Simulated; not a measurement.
# TiH+ (triplet): correlated methods under varied settings at distance Ti1–H2 = 2.290 Å

Aim: run TiH+ (triplet) at one geometry under a spread of methods and options, and see what each costs and gives.

The runs use an electronic-structure code, Gaussian basis; the settings change from run to run.

48 further runs of the same task are left out: 30 for a known fault of the program, 18 that didn't finish. Runs told in other sessions of the task aren't counted.

## (1) What is computed

The geometry derives from a PBE0/def2-TZVP stationary point (not a proven minimum). One bond is set to the value named and the two fragments are kept rigid.

2 atoms, charge 1, spin multiplicity 3.

Atoms are counted from 1 here; the program's logs count them from 0.

Bond lengths: Ti1–H2 2.290 Å.

As a file:

```
Ti    0.0000    0.0000    0.0000
H     0.0000    0.0000    2.2900
```

## (2) MP2 on ROHF/STO-3G

in.yaml reads:

```yaml
crystal:
  periodic: [false, false, false]
  atoms:
    - {symbol: Ti, position_ang: [0.000000, 0.000000, 0.000000]}
    - {symbol: H, position_ang: [0.000000, 0.000000, 2.290000]}
basis:
  gaussian: {orbitals: STO-3G}
total_charge: 1
magnetization: {spin_polarized: false, initial_magnetization: 2}
correlation: {method: mp2, electrons: all}
scf: {lower_state_search: off}
output: {forces: true}
```

Started as:

```sh
$ dft run in.yaml --threads 1 --pin off --events-out ev --progress --plain --max-ram 2393MiB
```

Output:

```text
Functional definition: HF
  name "HF"
  cite "Fock, Z. Phys. 61, 126 (1930) doi:10.1007/BF01340294"
  parent pbe
  exchange = exact_x
  correlation = 0
these checks for a lower state are left out or cut short: starts, cluster_reference, orbital_swaps, neighbouring_geometries, increment
248 factors; integrals over basis functions are off by at most 1.7e-4 eV
mean field evaluation 1: about -22854.7721 eV, gradient 1.0e1 eV
mean field evaluation 2: about -22854.7732 eV, gradient 1.0e1 eV
mean field evaluation 4: about -22855.7670 eV, gradient 6.7e-1 eV
mean field evaluation 8: about -22855.7937 eV, gradient 2.7e-1 eV
mean field evaluation 16: about -22855.8710 eV, gradient 2.1e-4 eV
mean field evaluation 32: about -22856.1431 eV, gradient 3.2e-1 eV
mean field -22856.14500508 eV, -839.9478364853 hartree, gradient 2.3e-6 eV, S^2 2.000000; 2 other end points of the search recorded, 0 dependent functions left out
reference -22856.14500508 eV, -839.9478364853 hartree; 12, 10 occupied and 7, 9 virtual orbitals, 248 factors
second order -2.01408659 eV of doubles, -0.04752410 eV of singles
the calculation of the forces begins
Total energy: -22858.20661578 eV, -840.0235992810 hartree
Atom 0 at     0.000000     0.000000     0.000000 Å, force    -0.000000    -0.000000     3.971793 eV/Å
Atom 1 at     0.000000     0.000000     2.290000 Å, force     0.000000     0.000000    -3.971793 eV/Å
Dipole moment:     0.000000     0.000000    -0.333861 e Å
Checks for a lower state left out: starts, cluster_reference, orbital_swaps, neighbouring_geometries, increment
```

Wall time 0.27 s (1 thread of Arm Neoverse V1, shared host).

## (3) HF (UHF)/def2-SVP

in.yaml reads:

```yaml
crystal:
  periodic: [false, false, false]
  atoms:
    - {symbol: Ti, position_ang: [0.000000, 0.000000, 0.000000]}
    - {symbol: H, position_ang: [0.000000, 0.000000, 2.290000]}
basis:
  gaussian: {orbitals: def2-SVP}
total_charge: 1
magnetization: {spin_polarized: true, initial_magnetization: 2}
hamiltonian: {xc: hf}
scf: {lower_state_search: light}
output: {forces: true, orbitals: {seedname: orbitals}}
```

Launched as before.

Output, cut to the lines that bear on the results:

```text
Functional definition: HF
  name "HF"
  cite "Fock, Z. Phys. 61, 126 (1930) doi:10.1007/BF01340294"
  parent pbe
[...]
401 factors; integrals over basis functions are off by at most 8.8e-4 eV
[...]
mean field -23091.65676412 eV, -848.6027339944 hartree, gradient 2.0e-8 eV, S^2 2.426232; 9 other end points of the search recorded, 0 dependent functions left out
[...]
reference -23091.65676412 eV, -848.6027339944 hartree; 12, 10 occupied and 24, 26 virtual orbitals, 401 factors
Total energy: -23091.65676412 eV, -848.6027339944 hartree
Atom 0 at     0.000000     0.000000     0.000000 Å, force    -0.000000    -0.000000     1.303354 eV/Å
Atom 1 at     0.000000     0.000000     2.290000 Å, force     0.000000     0.000000    -1.303354 eV/Å
Dipole moment:    -0.000000     0.000000    -0.712634 e Å
```

Run time: 2.2 s. Hardware: 1 thread of Arm Neoverse V1, shared host.

From the report: ⟨S²⟩ of the determinant 2.426 (pure triplet: 2.00).

## (4) MRCISD+Q(8,5)/6-31G

in.yaml reads:

```yaml
crystal:
  periodic: [false, false, false]
  atoms:
    - {symbol: Ti, position_ang: [0.000000, 0.000000, 0.000000]}
    - {symbol: H, position_ang: [0.000000, 0.000000, 2.290000]}
basis:
  gaussian: {orbitals: 6-31G}
total_charge: 1
magnetization: {spin_polarized: false, initial_magnetization: 2}
hamiltonian: {pseudopotentials: {relativity: scalar}}
correlation: {method: fic_mrcisd_q, electrons: valence, active_space: {window: {electrons: 8, orbitals: 5}}}
```

Same command.

Output, cut to the lines that bear on the results:

```text
Functional definition: HF
  name "HF"
  cite "Fock, Z. Phys. 61, 126 (1930) doi:10.1007/BF01340294"
  parent pbe
[...]
437 factors; integrals over basis functions are off by at most 4.3e-4 eV
[...]
mean field -23193.06811050 eV, -852.3295322345 hartree, gradient 4.1e-6 eV, S^2 2.000000; 19 other end points of the search recorded, 0 dependent functions left out
reference -23193.04349353 eV, -852.3286275778 hartree; 12, 10 occupied and 19, 21 virtual orbitals, 437 factors
state -23193.07040395 eV, -852.3296165174 hartree
contracted CI cycle   1: correlation 0.00000000 eV, 0.0000000000 hartree, residual 2.08e1 eV
contracted CI cycle   2: correlation -4.08222956 eV, -0.1500191694 hartree, residual 3.15e0 eV
contracted CI cycle   3: correlation -4.28598794 eV, -0.1575071515 hartree, residual 1.09e0 eV
contracted CI cycle   4: correlation -4.31192763 eV, -0.1584604176 hartree, residual 4.14e-1 eV
contracted CI cycle   5: correlation -4.31485823 eV, -0.1585681151 hartree, residual 1.34e-1 eV
contracted CI cycle   6: correlation -4.31521187 eV, -0.1585811112 hartree, residual 5.62e-2 eV
contracted CI cycle   7: correlation -4.31528676 eV, -0.1585838634 hartree, residual 3.35e-2 eV
contracted CI cycle   8: correlation -4.31532479 eV, -0.1585852609 hartree, residual 2.87e-2 eV
contracted CI cycle   9: correlation -4.31535315 eV, -0.1585863032 hartree, residual 2.15e-2 eV
contracted CI cycle  10: correlation -4.31536345 eV, -0.1585866818 hartree, residual 1.04e-2 eV
contracted CI cycle  11: correlation -4.31536650 eV, -0.1585867937 hartree, residual 6.61e-3 eV
contracted CI cycle  12: correlation -4.31536727 eV, -0.1585868221 hartree, residual 2.30e-3 eV
contracted CI cycle  13: correlation -4.31536734 eV, -0.1585868248 hartree, residual 7.89e-4 eV
state -23193.07040395 eV, -852.3296165174 hartree; corrected -23197.71714829 eV, -852.5003812221 hartree
WARN: 3 active orbitals are nearly empty or full. The corrections depend on them more than the energy does, and are more stable in an active space without them
Total energy: -23197.71714829 eV, -852.5003812221 hartree
Relativity: scalar
```

It took 5.5 s on 1 thread of Arm Neoverse V1, shared host.

From the report: 25 determinants; active occupations 2.00, 2.00, 2.00, 1.00, 1.00. The report marks this result as in doubt.

## (5) MP2 on ROHF/6-31G

in.yaml reads:

```yaml
crystal:
  periodic: [false, false, false]
  atoms:
    - {symbol: Ti, position_ang: [0.000000, 0.000000, 0.000000]}
    - {symbol: H, position_ang: [0.000000, 0.000000, 2.290000]}
basis:
  gaussian: {orbitals: 6-31G}
total_charge: 1
magnetization: {spin_polarized: false, initial_magnetization: 2}
hamiltonian: {pseudopotentials: {relativity: none}}
correlation: {method: mp2, electrons: outside_noble_gas}
accuracy: high
output: {forces: true}
```

The command is unchanged.

Output, cut to the lines that bear on the results:

```text
Functional definition: HF
  name "HF"
  cite "Fock, Z. Phys. 61, 126 (1930) doi:10.1007/BF01340294"
  parent pbe
[...]
669 factors; integrals over basis functions are off by at most 4.7e-9 eV
[...]
mean field -23092.48565908 eV, -848.6331953224 hartree, gradient 2.2e-8 eV, S^2 2.000000; 20 other end points of the search recorded, 0 dependent functions left out
[...]
unrestricted determinant -23092.72974940 eV, -848.6421654760 hartree, S^2 2.5299
9 core orbitals not correlated: weight in the atoms' cores, before any rotation towards them, 1.000 or more for the frozen orbitals, at most 0.000 for the correlated occupied ones
reference -23092.48565908 eV, -848.6331953224 hartree; 3, 1 occupied and 19, 21 virtual orbitals, 669 factors
second order -0.61820788 eV of doubles, -0.00446851 eV of singles
[...]
Total energy: -23093.10833547 eV, -848.6560782574 hartree
Atom 0 at     0.000000     0.000000     0.000000 Å, force     0.000000    -0.000000     2.279132 eV/Å
Atom 1 at     0.000000     0.000000     2.290000 Å, force    -0.000000     0.000000    -2.279132 eV/Å
Dipole moment:     0.000000    -0.000000    -1.047174 e Å
```

Wall time 2.7 s (1 thread of Arm Neoverse V1, shared host).

## (6) CCSD/6-31G

in.yaml reads:

```yaml
crystal:
  periodic: [false, false, false]
  atoms:
    - {symbol: Ti, position_ang: [0.000000, 0.000000, 0.000000]}
    - {symbol: H, position_ang: [0.000000, 0.000000, 2.290000]}
basis:
  gaussian: {orbitals: 6-31G}
total_charge: 1
magnetization: {spin_polarized: false, initial_magnetization: 2}
hamiltonian: {xc: {name: PBE}, pseudopotentials: {relativity: scalar}}
correlation: {method: ccsd, electrons: outside_noble_gas}
```

Same command.

Output, cut to the lines that bear on the results:

```text
Functional definition: PBE
  name "PBE"
  cite "Perdew, Burke & Ernzerhof, Phys. Rev. Lett. 77, 3865 (1996) doi:10.1103/PhysRevLett.77.3865"
  parent pbe
[...]
437 factors; integrals over basis functions are off by at most 4.3e-4 eV
[...]
mean field -23212.62386755 eV, -853.0481930510 hartree, gradient 6.8e-8 eV, S^2 2.000000; 16 other end points of the search recorded, 0 dependent functions left out
[...]
unrestricted determinant -23193.33552432 eV, -852.3393595112 hartree, S^2 2.5376
9 core orbitals not correlated: weight in the atoms' cores, before any rotation towards them, 1.000 or more for the frozen orbitals, at most 0.000 for the correlated occupied ones
reference -23192.29255960 eV, -852.3010312647 hartree; 3, 1 occupied and 19, 21 virtual orbitals, 437 factors
second order -0.99737865 eV of doubles, -0.45486409 eV of singles
cycle   1  -1.48989633 eV  change   -6.6e-2 eV  update   7.5e-2
[...]
cycle  37  -1.77950231 eV  change   -4.6e-7 eV  update   4.7e-7
Total energy: -23194.07206190 eV, -852.3664267682 hartree
Relativity: scalar
```

Wall time 18 s (1 thread of Arm Neoverse V1, shared host).

From the report: correlation -1.7795 eV; T1 0.101; largest double amplitude 0.27. The orbitals are Kohn-Sham ones, so correlation energy and T1 don't compare with those on Hartree-Fock orbitals.

## (7) The runs in one table

 † marks a result that the program doubts.

| level | correlated | functions | energy (eV) | time |
| --- | --- | --- | --- | --- |
| MP2 on ROHF/STO-3G | all | 19 | -22858.2066 | 0.27 s |
| HF (UHF)/def2-SVP |  | 36 | -23091.6568 | 2.2 s |
| MRCISD+Q(8,5)/6-31G (relativity set) † | valence | 31 | -23197.7171 | 5.5 s |
| MP2 on ROHF/6-31G | outside noble gas | 31 | -23093.1083 | 2.7 s |
| CCSD/6-31G (on PBE orbitals, relativity set) | outside noble gas | 31 | -23194.0721 | 18 s |

## (8) Outcome

| quantity | value |
| --- | --- |
| runs | 5 |
| quickest | MP2 on ROHF/STO-3G, 0.27 s |
| slowest | CCSD/6-31G (on PBE orbitals, relativity set), 18 s |

Total energies in different bases, with other cores or another treatment of relativity can't be set against each other. CCSD/6-31G (on PBE orbitals, relativity set) took 67 times as long as MP2 on ROHF/STO-3G; the jobs differ in more than the method.
